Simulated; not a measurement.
# KF: varying the input, part 2 of 2

The task: vary one input for KF at random, run each variation, and where one fails, undo its changes one group at a time.

DFT PBE, scalar-relativistic, plane waves, PAW for the reference; the trials change it, as their inputs show.

These settings were drawn at random to show what each does; none of the numbers is a converged property of the crystal.

The input of step 2, to which the differences refer:

```yaml
crystal:
  lattice:
    - [0.0, 2.654413405, 2.654413405]
    - [2.654413405, 0.0, 2.654413405]
    - [2.654413405, 2.654413405, 0.0]
  atoms:
    - { symbol: K, position: [0.0, 0.0, 0.0] }
    - { symbol: F, position: [0.5, 0.5, 0.5] }
basis:
  ecutwfc: 420
kpoints:
  mp_grid: { grid: [6, 6, 6] }
hamiltonian:
  xc: pbe
scf:
  occupations: { method: gaussian, width: 0.1 }
output:
  forces: true
  stress: true
  eigenvalues: true
```

### Step 6. Trial 4

input.yaml: that of step 2 with these lines changed.

```diff
@@ -7,3 +7,3 @@
     - { symbol: K, position: [0.0, 0.0, 0.0] }
-    - { symbol: F, position: [0.5, 0.5, 0.5] }
+    - { symbol: F, position: [0.5, 0.5, 0.5], spin: 5.0 }
 basis:
@@ -14,4 +14,7 @@
   xc: pbe
+  hubbard: { sites: [{ species: F, l: p, u_eff: 2.6 }], projectors: atomic }
 scf:
   occupations: { method: gaussian, width: 0.1 }
+  lower_state_search: "off"
+  max_iter: 65
 output:
@@ -20 +23,5 @@
   eigenvalues: true
+  populations: true
+  dos: {}
+magnetization:
+  spin_polarized: false
```

Command:

```console
$ dft run input.yaml --threads 1 --pin off --max-ram 1331MiB --backend cpu --events-out ev --progress --plain --runs-dir out
```

Log:

```text
Error: inconsistent input (magnetization.spin_polarized): false but per-atom `spin:`, `per_species`, `initial_magnetization`, `magnetic_field`, or `spin_locking` is set
```

It took 0.09 s on 1 thread, shared host; peak memory 0.04 GiB.

The program refuses the input.

### Step 7. Trial 4, with the spin settings set back

input.yaml: that of step 6 with these lines changed.

```diff
@@ -7,3 +7,3 @@
     - { symbol: K, position: [0.0, 0.0, 0.0] }
-    - { symbol: F, position: [0.5, 0.5, 0.5], spin: 5.0 }
+    - { symbol: F, position: [0.5, 0.5, 0.5] }
 basis:
@@ -17,3 +17,2 @@
   occupations: { method: gaussian, width: 0.1 }
-  lower_state_search: "off"
   max_iter: 65
@@ -23,5 +22,2 @@
   eigenvalues: true
-  populations: true
   dos: {}
-magnetization:
-  spin_polarized: false
```

Command:

```console
$ dft run input.yaml --threads 1 --pin off --max-ram 1331MiB --backend cpu --events-out ev --progress --plain --runs-dir out
```

Log (excerpt; [...] marks lines left out):

```text
Warning: RAYON_NUM_THREADS=1 ignored (pool sized by the plan → 1); use --threads N
[...]
Pseudopotentials: kind: paw
Pseudopotential: K, paw, valence charge 9, recommended cutoff 420 eV (normal), K.paw
Pseudopotential: F, paw, valence charge 7, recommended cutoff 420 eV (normal), F.paw
Functional definition: PBE
[...]
Crystal: 2 atoms, lattice volume = 37.406 Å³
Basis set: ecut = 420 eV, 725 PW (Γ), exchange–correlation on 54×54×54 points (8 copies of the dense FFT grid, shifted against one another)
Bands: 12, of which v1, the nominal top of the filled ones, is band 8 counted from 1 (7 counted from 0)
Symmetry: 48 space group operations
Space group: Fm-3m (ITA 225), of the structure as read, at distance tolerance 3.3e-5 Å
k-points: 16 of 216
[...]
SCF iter   1: F=—  HF=-2351.195968 eV  |F-HF|=—  |Δ(HF+E_count)|=         —  Δρ=1.78e-1  dr2=1.03e1  ethr=3.10e-3  ⟨swp⟩=6.4  Hψ=1255  notcnv=0
[...]
SCF iter   8: F=-2348.656828 eV  HF=-2348.656828 eV  |F-HF|=3.40e-9  |Δ(HF+E_count)|=   4.64e-8  Δρ=3.82e-6  dr2=6.31e-9  ethr=3.86e-10  ⟨swp⟩=2.0  Hψ=663  notcnv=0
[...]
SCF converged after 8 iterations
Free energy (F): -2348.656828 eV
[...]
E sigma→0 (E₀):  -2348.656828 eV
Fermi energy:    4.257446 eV
[...]
--- Forces (eV/Å), atoms counted from 1 ---
  atom   1  K     -0.00000000    -0.00000000    -0.00000000
  atom   2  F      0.00000000    -0.00000000    -0.00000000
[...]
--- Stress (GPa, compression-positive) ---
        2.045513       0.000000       0.000000
       -0.000000       2.045513       0.000000
        0.000000      -0.000000       2.045513
  P = ⅓ Tr σ = 2.0455 GPa (20.455 kbar)
--- Band table (eV; the first three rows and the last of 16) ---
  k-point 0: bands = ["-24.4997", "-16.8604", "-7.7561", "-7.7561", "-7.7561", "0.5985", "0.5985", "0.5985", "7.9149", "12.3213", "12.3213", "12.3213"]
[...]
Occupation matrices written to <dir>
```

Wall time 2.5 s (1 thread of an x86-64 CPU, shared host); peak memory 0.27 GiB.

The run converges in 8 SCF iterations on 16 irreducible k-points: pressure 2.05 GPa, gap between the k-points 7.32 eV. Under a U the state reached may not be the lowest.

### Step 8. Trial 5

input.yaml: that of step 2 with these lines changed.

```diff
@@ -20 +20,4 @@
   eigenvalues: true
+magnetization:
+  spin_polarized: true
+  initial_magnetization: 3.0
```

Command:

```console
$ dft run input.yaml --threads 1 --pin off --max-ram 1331MiB --backend cpu --events-out ev --progress --plain --runs-dir out
```

Log (excerpt; [...] marks lines left out):

```text
Warning: RAYON_NUM_THREADS=1 ignored (pool sized by the plan → 1); use --threads N
[...]
Pseudopotentials: kind: paw
Pseudopotential: K, paw, valence charge 9, recommended cutoff 420 eV (normal), K.paw
Pseudopotential: F, paw, valence charge 7, recommended cutoff 420 eV (normal), F.paw
Functional definition: PBE
[...]
Crystal: 2 atoms, lattice volume = 37.406 Å³
Basis set: ecut = 420 eV, 725 PW (Γ), exchange–correlation on 54×54×54 points (8 copies of the dense FFT grid, shifted against one another)
Bands: 14, of which v1, the nominal top of the filled ones, is band 8 counted from 1 (7 counted from 0)
Symmetry: 48 space group operations
Space group: Fm-3m (ITA 225), of the structure as read, at distance tolerance 3.3e-5 Å
Magnetic group: BNS 225.116 (UNI 1618), of the structure as read, at distance tolerance 3.3e-5 Å
k-points: 16 of 216
[...]
Starting moments: Σ|m| = 3 μB on 2 of 2 sites
[...]
WARN: the starting moments were not kept: the SCF closed with an absolute magnetisation of 5.8e-7 μB, where they sum to 3 μB in size (2 sites). That is at most 0.1 of that sum. Measured as dr2_m measures the in/out step, that magnetisation stands 1.0e-13 eV from none, at or under the [...]
SCF converged after 13 iterations
Magnetization: 0.0000 μB (8.0000 up, 8.0000 down)
Absolute magnetization: 0.0000 μB (∫|ρ↑−ρ↓|, with the PAW one-centre terms)
Spin contamination: 0.0000 ħ² per cell (⟨S²⟩ above its minimum at these occupations)
Per-site moments (μB) at R_I (Å): [(-6.677966180186429e-9, 1.0949455295625001), (-5.084045979120872e-8, 1.0949455295625001)]
Free energy (F): -2348.787893 eV
[...]
E sigma→0 (E₀):  -2348.787893 eV
Fermi energy:    4.743308 eV
[...]
--- Forces (eV/Å), atoms counted from 1 ---
  atom   1  K     -0.00000000     0.00000000     0.00000000
  atom   2  F      0.00000000    -0.00000000     0.00000000
[...]
--- Stress (GPa, compression-positive) ---
        2.109104       0.000000      -0.000000
       -0.000000       2.109104      -0.000000
       -0.000000      -0.000000       2.109104
  P = ⅓ Tr σ = 2.1091 GPa (21.091 kbar)
--- Band table (eV; the first three rows and the last of 32) ---
  k-point 0 ↑: bands = ["-24.4702", "-17.0643", "-7.7057", "-7.7057", "-7.7057", "1.5992", "1.5992", "1.5992", "7.8856", "12.3296", "12.3296", "12.3296", "13.9826", "13.9826"]
[...]
```

It took 7.5 s on 1 thread of an x86-64 CPU, shared host; peak memory 0.28 GiB.

The run converges in 13 SCF iterations on 16 irreducible k-points: the reference's energy to 0.01 meV per atom, pressure 2.11 GPa, gap between the k-points 6.29 eV, cell moment 0.00 μB. It warns that the starting moments were lost.

### Step 9. Trial 6

input.yaml: that of step 2 with these lines changed.

```diff
@@ -11,3 +11,3 @@
 kpoints:
-  mp_grid: { grid: [6, 6, 6] }
+  mp_grid: { grid: [1, 1, 1], shift: [0, 0, 0.5] }
 hamiltonian:
@@ -15,3 +15,4 @@
 scf:
-  occupations: { method: gaussian, width: 0.1 }
+  occupations: { method: tetrahedron, width: 0.05 }
+  max_iter: 77
 output:
```

Command:

```console
$ dft run input.yaml --threads 1 --pin off --max-ram 1331MiB --backend cpu --events-out ev --progress --plain --runs-dir out
```

Log (excerpt; [...] marks lines left out):

```text
Warning: scf.occupations.width is set but nothing reads it: it is the width of a smearing, and this deck's scf.occupations.method fills the bands without one; leave width out of the next deck (a restart compares it), or set method to a smearing (fermi_dirac, gaussian, methfessel_paxton, cold)
Warning: scf.occupations.method: one k-point leaves the tetrahedra no width, so the bands are filled by fermi_dirac at 0.0002 eV. In a gap the Fermi level, from which typed energy windows count, stands in the middle, and a product that sums over its own mesh keeps the tetrahedra and [...]
Warning: RAYON_NUM_THREADS=1 ignored (pool sized by the plan → 1); use --threads N
[...]
Pseudopotentials: kind: paw
Pseudopotential: K, paw, valence charge 9, recommended cutoff 420 eV (normal), K.paw
Pseudopotential: F, paw, valence charge 7, recommended cutoff 420 eV (normal), F.paw
Functional definition: PBE
[...]
Crystal: 2 atoms, lattice volume = 37.406 Å³
Basis set: ecut = 420 eV, 725 PW (Γ), exchange–correlation on 54×54×54 points (8 copies of the dense FFT grid, shifted against one another)
Bands: 12, of which v1, the nominal top of the filled ones, is band 8 counted from 1 (7 counted from 0)
Symmetry: 12 space group operations
k-points: 1
[...]
SCF iter   1: F=—  HF=-2349.730449 eV  |F-HF|=—  |Δ(HF+E_count)|=         —  Δρ=2.79e-2  dr2=1.59e-1  ethr=1.77e-3  ⟨swp⟩=5.0  Hψ=72  notcnv=0
[...]
SCF iter   6: F=-2349.696158 eV  HF=-2349.696158 eV  |F-HF|=1.42e-8  |Δ(HF+E_count)|=   3.00e-6  Δρ=6.83e-6  dr2=8.51e-9  ethr=6.25e-10  ⟨swp⟩=3.0  Hψ=52  notcnv=0
[...]
SCF converged after 6 iterations
Free energy (F): -2349.696158 eV
[...]
E sigma→0 (E₀):  -2349.696158 eV
Fermi energy:    5.687960 eV
[...]
--- Forces (eV/Å), atoms counted from 1 ---
  atom   1  K     -0.00000000    -0.00000000    -0.00000000
  atom   2  F      0.00000000     0.00000000     0.00000000
[...]
--- Stress (GPa, compression-positive) ---
       -6.687885     -16.552503      16.552503
      -16.552503      -6.687885      16.552503
       16.552503      16.552503      -6.687885
  P = ⅓ Tr σ = -6.6879 GPa (-66.879 kbar)
--- Band table (eV) ---
  k-point 0: bands = ["-24.3924", "-17.6751", "-8.0846", "-7.7258", "-7.7258", "0.2902", "0.8064", "0.8064", "10.5694", "12.3725", "13.6844", "13.6844"]
```

It took 2.2 s on 1 thread of an x86-64 CPU, shared host; peak memory 0.27 GiB.

The run converges in 6 SCF iterations on 1 irreducible k-points: energy 454 meV per atom below the reference, pressure -6.69 GPa, gap between the k-points 9.76 eV.

### Step 10. Trial 7

input.yaml: that of step 2 with these lines changed.

```diff
@@ -8,6 +8,8 @@
     - { symbol: F, position: [0.5, 0.5, 0.5] }
+  symmetry: { time_reversal: false }
 basis:
-  ecutwfc: 420
+  ecutwfc: "0.4 keV"
+  precision: f64
 kpoints:
-  mp_grid: { grid: [6, 6, 6] }
+  mp_grid: { grid: [6, 6, 6], shift: [0.5, 0.5, 0.5] }
 hamiltonian:
@@ -16,2 +18,5 @@
   occupations: { method: gaussian, width: 0.1 }
+  mixing: { algorithm: broyden, ndim: 6 }
+  initial_density: { chi_scale: 0, normalization: atom }
+  max_iter: 67
 output:
```

Command:

```console
$ dft run input.yaml --threads 1 --pin off --max-ram 1331MiB --backend cpu --events-out ev --progress --plain --runs-dir out
```

Log:

```text
Error: YAML parse error: error: line 11 column 12: unknown unit factor `keV`
  --> <input>:11:12
   |
 9 |   symmetry: { time_reversal: false }
10 | basis:
11 |   ecutwfc: "0.4 keV"
   |            ^ unknown unit factor `keV`
12 |   precision: f64
13 | kpoints:
   |
```

Wall time 0.06 s (1 thread, shared host); peak memory 0.05 GiB.

The program refuses the input.

The trial was not followed further.

### Step 11. Results

This closing draws on all 2 parts.

| trial | keys drawn | first outcome | set back | last run, energy against the reference (per atom) | its CPU time |
| --- | --- | --- | --- | --- | --- |
| 1 | the wavefunction cutoff, the mixing, the spin settings | converged | none | n/a | 2.9 s |
| 2 | the wavefunction cutoff, the k-points, the density cutoff, the spin settings, the functional | converged | none | n/a | 3.6 s |
| 3 | the Hubbard term, the occupations | converged | none | n/a | 1.9 s |
| 4 | the Hubbard term, the spin settings, the task | refused | the spin settings | n/a | 2.1 s |
| 5 | the spin settings | converged | none | 0.00 meV | 4 s |
| 6 | the k-points, the occupations | converged | none | -454 meV | 1 s |
| 7 | the wavefunction cutoff, the k-points, the mixing, the symmetry keys, the grid and accuracy keys | refused | none | n/a | under 0.1 s |

Of the 7 drawn inputs in this table 5 converged at once. Energies (at zero smearing) are compared only where functional, U, dispersion, potentials, charge, fields and number of atoms are the reference's. These settings were drawn at random to show what each does; none of the numbers is a converged property of the crystal.

Hardware used for the timed runs behind this: one thread of Arm Neoverse N1 (where recorded). Some machines were shared, and the program was a development build.
